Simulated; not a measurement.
**In3Se: energy over two strains**

Aim: map the energy of In3Se (Pm-3m, No. 221; 4 atoms in the cell) over two coordinates, and find its wells, ridges and stiffness.

Method: DFT PBE+D3(BJ), scalar-relativistic, plane waves, PAW.

8 further runs of the same task are left out: 8 set aside as unsound or not needed. Runs told in other sessions of the task aren't counted.

## (1) Starting point

It takes space group Pm-3m (No. 221, cubic). The conventional cell has a = 4.701 Å, b = 4.701 Å, c = 4.701 Å, α = 90.00°, β = 90.00°, γ = 90.00°. In (site symmetry 4/mmm) has 8 In at 3.32 Å and 4 Se at 3.32 Å in its first shell of neighbours. Around Se (site symmetry m-3m) lie 12 In at 3.32 Å.

Structure file:

```cif
data_structure
_symmetry_space_group_name_H-M 'P 1'
_symmetry_Int_Tables_number 1
_cell_length_a 4.7008
_cell_length_b 4.7008
_cell_length_c 4.7008
_cell_angle_alpha 90.000
_cell_angle_beta 90.000
_cell_angle_gamma 90.000
_cell_volume 103.88
loop_
_atom_site_label
_atom_site_type_symbol
_atom_site_fract_x
_atom_site_fract_y
_atom_site_fract_z
_atom_site_occupancy
In1 In 0.00000 0.50000 0.50000 1
In2 In 0.50000 0.00000 0.50000 1
In3 In 0.50000 0.50000 0.00000 1
Se1 Se 0.00000 0.00000 0.00000 1
```

It goes back to an entry of the Materials Project, which need not be the stable form.

It is the result of an earlier relaxation at this level (volume 25.97 Å³/atom; gap on the mesh: none (metal)).

## (2) The zero of the map

input.yaml reads:

```yaml
crystal:
  lattice:
    - [4.7008102814, 0.0, 0.0]
    - [0.0, 4.7008102814, 0.0]
    - [0.0, 0.0, 4.7008102814]
  atoms:
    - { symbol: In, position: [0.0, 0.5, 0.5] }
    - { symbol: In, position: [0.5, 0.0, 0.5] }
    - { symbol: In, position: [0.5, 0.5, 0.0] }
    - { symbol: Se, position: [0.0, 0.0, 0.0] }
basis:
  ecutwfc: 420
kpoints:
  mp_grid: { grid: [8, 8, 8] }
hamiltonian:
  xc: pbe
  pseudopotentials: { kind: paw, paw: { folder: soft_1 } }
  dispersion: d3bj
scf:
  occupations: { method: gaussian, width: 0.15 }
output:
  forces: true
  stress: true
  eigenvalues: true
  write_density: true
  write_potential: true
  elf: true
  volumetric_format: npy
```

Command:

```
$ dft run input.yaml --threads 2 --pin off --max-ram 4096MiB --backend cpu --events-out ev --progress --plain --runs-dir out
```

The log of the run:

```text
Warning: RAYON_NUM_THREADS=2 ignored (pool sized by the plan → 2); use --threads N
Engine: dft, x86_64-unknown-linux-gnu
Pseudopotentials: kind: paw
Pseudopotential: In, paw, valence charge 13, recommended cutoff 420 eV (normal), <dir>
Pseudopotential: Se, paw, valence charge 16, recommended cutoff 420 eV (normal), <dir>
Functional definition: PBE
  parameter kappa = 0.804
  parameter beta = 0.06672455060314922
  exchange = pbe_x(kappa = kappa, mu = beta*pi^2/3)
  correlation = pbe_c(beta = beta)
Crystal: 4 atoms, lattice volume = 103.877 Å³
Basis set: ecut = 420 eV, 2007 PW (Γ), exchange–correlation on 64×64×64 points (8 copies of the dense FFT grid, shifted against one another)
Bands: 33, of which v1, the nominal top of the filled ones, is band 28 counted from 1 (27 counted from 0)
Symmetry: 48 space group operations
Space group: Pm-3m (ITA 221), of the structure as read, at distance tolerance 4.7e-5 Å
k-points: 35 of 512
Non-local potential: In, projectors of the file, l = 0: 2, l = 1: 2, l = 2: 2, l = 3: 1
Non-local potential: Se, projectors of the file, l = 0: 2, l = 1: 2, l = 2: 3, l = 3: 1
PAW form: soft (Blöchl's): semilocal exchange-correlation on the pseudo side does not see the compensation charge
PAW one-centre angular grid: In, 590 points (default); XC on 64 Gauss nodes
PAW one-centre angular grid: Se, 590 points (default); XC on 64 Gauss nodes
Initial density: superposition of atomic densities (chi_scale 0.1, normalization cell, long waves kept (reshape's long-wave potential 0.01 eV rms))
Initial wavefunctions: pseudopotential atomic-orbital guess
Functional: x = pbe(κ = 0.804, μ = 0.2195149727645171), c = pbe(β = 0.06672455060314922)
SCF iter   1: F=—  HF=-22265.917320 eV  |F-HF|=—  |Δ(HF+E_count)|=         —  Δρ=4.23e-2  dr2=5.14e0  ethr=3.10e-3  ⟨swp⟩=6.9  Hψ=4683  notcnv=0
preconditioner: auto → Kerker (q_TF=auto, 2.454 Å⁻¹)  [metal: Δε(μ)=0.013 eV  Ē_g=14.268 eV  σ=0.150 eV  W_gap=0.05  n_scr=26 (ndim 8)  ℏωp=24.4 eV  f_vac=0.000  D(μ)=2.61/eV (n_scr^D=18)]
SCF iter   2: F=—  HF=-22264.942456 eV  |F-HF|=—  |Δ(HF+E_count)|=   9.75e-1  Δρ=1.85e-2  dr2=8.78e-1  ethr=3.10e-3  ⟨swp⟩=2.9  Hψ=1928  notcnv=0  defer=24
SCF iter   3: F=—  HF=-22264.684638 eV  |F-HF|=—  |Δ(HF+E_count)|=   2.58e-1  Δρ=6.78e-3  dr2=9.57e-2  ethr=1.60e-3  ⟨swp⟩=2.1  Hψ=2274  notcnv=0  defer=28
SCF iter   4: F=—  HF=-22264.661842 eV  |F-HF|=—  |Δ(HF+E_count)|=   2.28e-2  Δρ=2.88e-3  dr2=1.86e-2  ethr=1.74e-4  ⟨swp⟩=2.1  Hψ=1905  notcnv=0  defer=30
SCF iter   5: F=—  HF=-22264.657142 eV  |F-HF|=—  |Δ(HF+E_count)|=   4.70e-3  Δρ=8.85e-4  dr2=2.13e-3  ethr=3.38e-5  ⟨swp⟩=2.1  Hψ=1603  notcnv=0  defer=30
SCF iter   6: F=—  HF=-22264.656605 eV  |F-HF|=—  |Δ(HF+E_count)|=   5.37e-4  Δρ=3.01e-4  dr2=1.52e-4  ethr=3.87e-6  ⟨swp⟩=2.0  Hψ=2101  notcnv=0  defer=30
SCF iter   7: F=—  HF=-22264.656517 eV  |F-HF|=—  |Δ(HF+E_count)|=   8.80e-5  Δρ=6.67e-5  dr2=6.33e-6  ethr=2.77e-7  ⟨swp⟩=2.0  Hψ=2092  notcnv=0  defer=30
SCF iter   8: F=—  HF=-22264.656514 eV  |F-HF|=—  |Δ(HF+E_count)|=   2.74e-6  Δρ=2.12e-5  dr2=4.43e-7  ethr=1.15e-8  ⟨swp⟩=2.0  Hψ=2106  notcnv=0  defer=30
SCF iter   9: F=-22264.656515 eV  HF=-22264.656515 eV  |F-HF|=1.11e-9  |Δ(HF+E_count)|=   3.36e-7  Δρ=2.99e-6  dr2=1.00e-8  ethr=1.82e-10  ⟨swp⟩=12.8  Hψ=8712  notcnv=0
SCF 1 converged in 9 iterations: F = -22264.656515 eV  dr2 = 1.00e-8
SCF converged after 9 iterations
Free energy (F): -22264.656515 eV
Harris-Foulkes:  -22264.656515 eV  (|F-HF|=1.11e-9)
Internal energy: -22264.638933 eV  (E = F + TS)
E sigma→0 (E₀):  -22264.647724 eV
Entropy (-TS):   -0.017581 eV (-4.395 meV/atom)
Fermi energy:    9.776395 eV
--- Per-component energies (eV) ---
  E_band       = -448.543337
  E_kinetic    = 756.891684
  E_local      = -5629.322523  (includes V_loc(G=0)·N_el)
  E_nonlocal   = 626.089432
  E_hartree    = 2580.411894
  E_xc         = -517.421540
  E_vxc        = -361.957719  (∫ρ·V_xc dr)
  E_paw        = -14746.051603  (= ΣΔE_a)
  E_vpaw       = -1001.066110  (= ΣTr[D̂ρ^β])
  E_aug_tail   = 0.000011  (compensation charges beyond the density's cutoff)
  E_ewald      = -5333.875925
  E_disp       = -1.360363  (pairwise vdW)
  E_smearing   = -0.017581  (= −TS)
  E_closure    = 0.000000  (closes the sum)
  Σ components = -22264.656515   (vs F -22264.656515, Δ=0.00e0)
--- Forces (eV/Å), atoms counted from 1 ---
  atom   1  In     0.00000000    -0.00000000    -0.00000000
  atom   2  In     0.00000000    -0.00000000     0.00000000
  atom   3  In     0.00000000     0.00000000     0.00000000
  atom   4  Se    -0.00000000     0.00000000     0.00000000
  max |Σ_I F_I| component: 1.52e-28 eV/Å
--- Stress (GPa, compression-positive) ---
        0.039658       0.000000       0.000000
        0.000000       0.039658       0.000000
       -0.000000       0.000000       0.039658
  P = ⅓ Tr σ = 0.0397 GPa (0.397 kbar)
--- Band table (eV; the first three rows and the last of 35) ---
  k-point 0: bands = ["-37.9111", "-37.9111", "-37.9111", "-37.9111", "-37.9111", "-5.0911", "-5.0714", "-5.0714", "-5.0714", "-4.9334", "-4.9334", "-4.7751", "-4.7751", "-4.7751", "-4.6848", "-4.6848", "-4.6290", "-4.5686", "-4.5686", "-4.5686", "-3.2594", "2.4870", "6.2568", "6.2568", "6.2568", "7.6736", "7.6736", "10.9522", "10.9522", "10.9522", "14.1351", "14.1351", "14.1351"]
  k-point 1: bands = ["-37.9111", "-37.9111", "-37.9111", "-37.9111", "-37.9111", "-5.0747", "-5.0684", "-5.0551", "-5.0551", "-4.9313", "-4.9224", "-4.7782", "-4.7767", "-4.7767", "-4.6954", "-4.6845", "-4.6380", "-4.5890", "-4.5890", "-4.5685", "-3.2296", "2.4223", "5.7463", "6.3530", "6.3530", "7.7440", "8.3135", "10.8358", "10.8358", "10.8439", "13.4195", "13.7865", "13.7865"]
  k-point 2: bands = ["-37.9111", "-37.9111", "-37.9111", "-37.9111", "-37.9111", "-5.0608", "-5.0298", "-5.0083", "-5.0083", "-4.9256", "-4.8923", "-4.7858", "-4.7812", "-4.7812", "-4.7272", "-4.6840", "-4.6631", "-4.6452", "-4.6452", "-4.5685", "-3.1531", "2.2395", "5.1550", "6.6182", "6.6182", "7.9394", "8.8802", "10.4334", "10.4334", "11.2017", "12.3117", "13.4864", "13.4864"]
  k-point 34: bands = ["-37.9112", "-37.9112", "-37.9112", "-37.9110", "-37.9110", "-5.1055", "-4.9681", "-4.9681", "-4.9681", "-4.9328", "-4.9328", "-4.9328", "-4.7328", "-4.7328", "-4.7326", "-4.7326", "-4.7326", "-4.6122", "-4.6122", "-4.6122", "-2.5204", "5.2898", "5.2898", "5.2898", "5.4015", "5.4015", "5.4015", "6.3438", "12.9936", "12.9936", "12.9936", "18.1296", "18.2240"]
```

Wall time 2.3 s (2 threads of Intel Xeon 6975P-C (Granite Rapids), shared host); peak memory 0.48 GiB.

Density in a lattice plane of the grid's cell (edges 4.70 and 4.70 Å, at 0.000 of the third edge), which holds In and Se.

Ten even steps from '0' (0.03 e/Å³) to '9' (64.56 e/Å³):
```
531000000000000000000013
100000000000000000000000
000000000000000000000000
000000000000000000000000
000000000000000000000000
000000000000000000000000
000000000000000000000000
000000000000000000000000
000000000001110000000000
000000000011111000000000
000000000001110000000000
000000000000000000000000
000000000000000000000000
000000000000000000000000
000000000000000000000000
000000000000000000000000
000000000000000000000000
100000000000000000000000
531000000000000000000013
961000000000000000000016
```
Columns run along the first of these edges and rows up along the second, over one cell in 24 and 20 even steps from the bottom left corner. Atoms in the plane (fractional): In at (0.50, 0.50), Se at (0.00, 0.00).

ELF in the same plane.

Ten even steps from '0' (0.01) to '9' (0.78):
```
236899863110001136899863
668999853111011135899986
999998642111111124689999
999986422222222222468999
998753222223332222235789
665432222333333322223456
332222223333233332222223
111112233311011333221111
000112333200000233321100
000122333100000133322100
000112333200000233321100
111112233311011333221111
332222223333233332222223
665432222333333322223456
998753222223332222235789
999986422222222222468999
999998642111111124689999
668999853111011135899986
236899863110001136899863
014899974210001247999841
```
Columns run along the first of these edges and rows up along the second, over one cell in 24 and 20 even steps from the bottom left corner. Atoms in the plane (fractional): In at (0.50, 0.50), Se at (0.00, 0.00).

Both are smooth fields of the valence electrons: close to the nuclei they are not physical.

The highest ELF values outside the cores: 0.78 in the shell around Se, 0.9 Å from Se.

## (3) Setting up the map

The energy is mapped over two homogeneous strains (x along [1 0 0], y along [0 1 0], z along [0 0 1] of the conventional cell).

First coordinate, engineering shear strain xy: 9 values from −30.0 %. Second coordinate, equal normal strain along x and y: 9 values from −15.00 %.

Nothing else is relaxed (symmetry fixes all fractional coordinates). Energies count from the relaxed crystal. Points are written as (first, second).

Below, 8 of the grid's runs; all are launched alike.

## (4) Grid point (−15.0 %, 15.00 %)

input.yaml: that of step 2 with these lines changed.

```diff
@@ -2,4 +2,4 @@
   lattice:
-    - [4.7008102814, 0.0, 0.0]
-    - [0.0, 4.7008102814, 0.0]
+    - [5.4059318236, -0.3525607711, 0.0]
+    - [-0.3525607711, 5.4059318236, 0.0]
     - [0.0, 0.0, 4.7008102814]
@@ -24,5 +24 @@
   eigenvalues: true
-  write_density: true
-  write_potential: true
-  elf: true
-  volumetric_format: npy
```

Command:

```
$ dft run input.yaml --threads 2 --pin off --max-ram 4096MiB --backend cpu --events-out ev --progress --plain --runs-dir out
```

The log of the run, cut to the lines that bear on the results:

```text
Warning: RAYON_NUM_THREADS=2 ignored (pool sized by the plan → 2); use --threads N
[...]
Pseudopotentials: kind: paw
Pseudopotential: In, paw, valence charge 13, recommended cutoff 420 eV (normal), <dir>
Pseudopotential: Se, paw, valence charge 16, recommended cutoff 420 eV (normal), <dir>
Functional definition: PBE
[...]
Crystal: 4 atoms, lattice volume = 136.793 Å³
Basis set: ecut = 420 eV, 2661 PW (Γ), exchange–correlation on 80×80×64 points (8 copies of the dense FFT grid, shifted against one another)
Bands: 33, of which v1, the nominal top of the filled ones, is band 28 counted from 1 (27 counted from 0)
Symmetry: 8 space group operations
Space group: Cmmm (ITA 65), of the structure as read, at distance tolerance 5.2e-5 Å
k-points: 105 of 512
[...]
SCF iter   1: F=—  HF=-22265.054882 eV  |F-HF|=—  |Δ(HF+E_count)|=         —  Δρ=3.83e-2  dr2=5.99e0  ethr=3.10e-3  ⟨swp⟩=6.4  Hψ=13596  notcnv=0
[...]
SCF iter  10: F=-22263.898878 eV  HF=-22263.898878 eV  |F-HF|=5.52e-9  |Δ(HF+E_count)|=   3.38e-8  Δρ=2.40e-6  dr2=2.51e-8  ethr=1.82e-10  ⟨swp⟩=8.7  Hψ=14758  notcnv=0
WARN: dispersion: an atom stands within reach of a switch of its C6 between two reference coordination numbers of its element: through that C6 alone, e_disp changes by 0.025 eV or more while the distances to its neighbours run over a stretch of 0.05 Å that contains this geometry (sites [...]
SCF converged after 10 iterations
Free energy (F): -22263.898878 eV
[...]
E sigma→0 (E₀):  -22263.886128 eV
Entropy (-TS):   -0.025500 eV (-6.375 meV/atom)
Fermi energy:    6.333134 eV
[...]
--- Forces (eV/Å), atoms counted from 1 ---
  atom   1  In     0.00000000     0.00000000     0.00000000
  atom   2  In    -0.00000000    -0.00000000     0.00000000
  atom   3  In     0.00000000     0.00000000     0.00000000
  atom   4  Se     0.00000000     0.00000000     0.00000000
[...]
--- Stress (GPa, compression-positive) ---
       -3.743150       0.266626       0.000000
        0.266626      -3.743150       0.000000
        0.000000       0.000000      -2.970842
  P = ⅓ Tr σ = -3.4857 GPa (-34.857 kbar)
--- Band table (eV; the first three rows and the last of 105) ---
[...]
```

Wall time 6.8 s (2 threads of Intel Xeon 6975P-C (Granite Rapids), shared host); peak memory 0.67 GiB.

On the map this point reads 189 meV/atom.

## (5) Point (−15.0 %, −11.25 %)

input.yaml: that of step 4 with these lines changed.

```diff
@@ -2,4 +2,4 @@
   lattice:
-    - [5.4059318236, -0.3525607711, 0.0]
-    - [-0.3525607711, 5.4059318236, 0.0]
+    - [4.1719691247, -0.3525607711, 0.0]
+    - [-0.3525607711, 4.1719691247, 0.0]
     - [0.0, 0.0, 4.7008102814]
```

Command:

```
$ dft run input.yaml --threads 2 --pin off --max-ram 4096MiB --backend cpu --events-out ev --progress --plain --runs-dir out
```

The log of the run, cut to the lines that bear on the results:

```text
[...]
SCF converged after 9 iterations
Free energy (F): -22263.208454 eV
[...]
E sigma→0 (E₀):  -22263.196046 eV
Entropy (-TS):   -0.024816 eV (-6.204 meV/atom)
Fermi energy:    13.799650 eV
[...]
--- Forces (eV/Å), atoms counted from 1 ---
  atom   1  In     0.00000000    -0.00000000     0.00000000
  atom   2  In     0.00000000    -0.00000000    -0.00000000
  atom   3  In    -0.00000000    -0.00000000    -0.00000000
  atom   4  Se    -0.00000000     0.00000000     0.00000000
[...]
--- Stress (GPa, compression-positive) ---
       21.870418      10.105542      -0.000000
       10.105542      21.870418       0.000000
       -0.000000       0.000000      15.860993
  P = ⅓ Tr σ = 19.8673 GPa (198.673 kbar)
--- Band table (eV; the first three rows and the last of 105) ---
[...]
```

It took 4 s on 2 threads of Intel Xeon 6975P-C (Granite Rapids), shared host; peak memory 0.55 GiB.

Energy on the map's scale: 362 meV/atom.

## (6) Point (−15.0 %, −3.75 %)

input.yaml: that of step 5 with these lines changed.

```diff
@@ -2,4 +2,4 @@
   lattice:
-    - [4.1719691247, -0.3525607711, 0.0]
-    - [-0.3525607711, 4.1719691247, 0.0]
+    - [4.5245298958, -0.3525607711, 0.0]
+    - [-0.3525607711, 4.5245298958, 0.0]
     - [0.0, 0.0, 4.7008102814]
```

Command:

```
$ dft run input.yaml --threads 2 --pin off --max-ram 4096MiB --backend cpu --events-out ev --progress --plain --runs-dir out
```

The log of the run, cut to the lines that bear on the results:

```text
[...]
SCF converged after 9 iterations
Free energy (F): -22264.391156 eV
[...]
E sigma→0 (E₀):  -22264.380661 eV
Entropy (-TS):   -0.020989 eV (-5.247 meV/atom)
Fermi energy:    11.037936 eV
[...]
--- Forces (eV/Å), atoms counted from 1 ---
  atom   1  In     0.00000000     0.00000000     0.00000000
  atom   2  In     0.00000000    -0.00000000    -0.00000000
  atom   3  In    -0.00000000     0.00000000    -0.00000000
  atom   4  Se    -0.00000000     0.00000000     0.00000000
[...]
--- Stress (GPa, compression-positive) ---
        5.680993       3.952640      -0.000000
        3.952640       5.680993       0.000000
       -0.000000       0.000000       2.996154
  P = ⅓ Tr σ = 4.7860 GPa (47.860 kbar)
--- Band table (eV; the first three rows and the last of 105) ---
[...]
```

It took 4.5 s on 2 threads of Intel Xeon 6975P-C (Granite Rapids), shared host; peak memory 0.58 GiB.

That is 66 meV/atom from the zero.

## (7) Point (−15.0 %, 3.75 %)

input.yaml: that of step 6 with these lines changed.

```diff
@@ -2,4 +2,4 @@
   lattice:
-    - [4.5245298958, -0.3525607711, 0.0]
-    - [-0.3525607711, 4.5245298958, 0.0]
+    - [4.877090667, -0.3525607711, 0.0]
+    - [-0.3525607711, 4.877090667, 0.0]
     - [0.0, 0.0, 4.7008102814]
```

Command:

```
$ dft run input.yaml --threads 2 --pin off --max-ram 4096MiB --backend cpu --events-out ev --progress --plain --runs-dir out
```

The log of the run, cut to the lines that bear on the results:

```text
Warning: RAYON_NUM_THREADS=2 ignored (pool sized by the plan → 2); use --threads N
[...]
Pseudopotentials: kind: paw
Pseudopotential: In, paw, valence charge 13, recommended cutoff 420 eV (normal), <dir>
Pseudopotential: Se, paw, valence charge 16, recommended cutoff 420 eV (normal), <dir>
Functional definition: PBE
[...]
Crystal: 4 atoms, lattice volume = 111.229 Å³
Basis set: ecut = 420 eV, 2173 PW (Γ), exchange–correlation on 72×72×64 points (8 copies of the dense FFT grid, shifted against one another)
Bands: 33, of which v1, the nominal top of the filled ones, is band 28 counted from 1 (27 counted from 0)
Symmetry: 8 space group operations
Space group: Cmmm (ITA 65), of the structure as read, at distance tolerance 4.8e-5 Å
k-points: 105 of 512
[...]
SCF iter   1: F=—  HF=-22265.796368 eV  |F-HF|=—  |Δ(HF+E_count)|=         —  Δρ=4.10e-2  dr2=5.20e0  ethr=3.10e-3  ⟨swp⟩=6.8  Hψ=13978  notcnv=0
[...]
SCF iter   9: F=-22264.553846 eV  HF=-22264.553846 eV  |F-HF|=3.80e-8  |Δ(HF+E_count)|=   1.90e-7  Δρ=6.17e-6  dr2=6.26e-8  ethr=1.82e-10  ⟨swp⟩=7.6  Hψ=19455  notcnv=0
[...]
SCF converged after 9 iterations
Free energy (F): -22264.553846 eV
[...]
E sigma→0 (E₀):  -22264.543100 eV
Entropy (-TS):   -0.021492 eV (-5.373 meV/atom)
Fermi energy:    8.877400 eV
[...]
--- Forces (eV/Å), atoms counted from 1 ---
  atom   1  In     0.00000000     0.00000000     0.00000000
  atom   2  In     0.00000000     0.00000000     0.00000000
  atom   3  In     0.00000000     0.00000000     0.00000000
  atom   4  Se    -0.00000000    -0.00000000     0.00000000
[...]
--- Stress (GPa, compression-positive) ---
       -1.673519       0.951599       0.000000
        0.951599      -1.673519       0.000000
        0.000000       0.000000      -2.741838
  P = ⅓ Tr σ = -2.0296 GPa (-20.296 kbar)
--- Band table (eV; the first three rows and the last of 105) ---
[...]
```

It took 5.7 s on 2 threads of Intel Xeon 6975P-C (Granite Rapids), shared host; peak memory 0.62 GiB.

That is 26 meV/atom from the zero.

(Continued in part 2 of 2.)
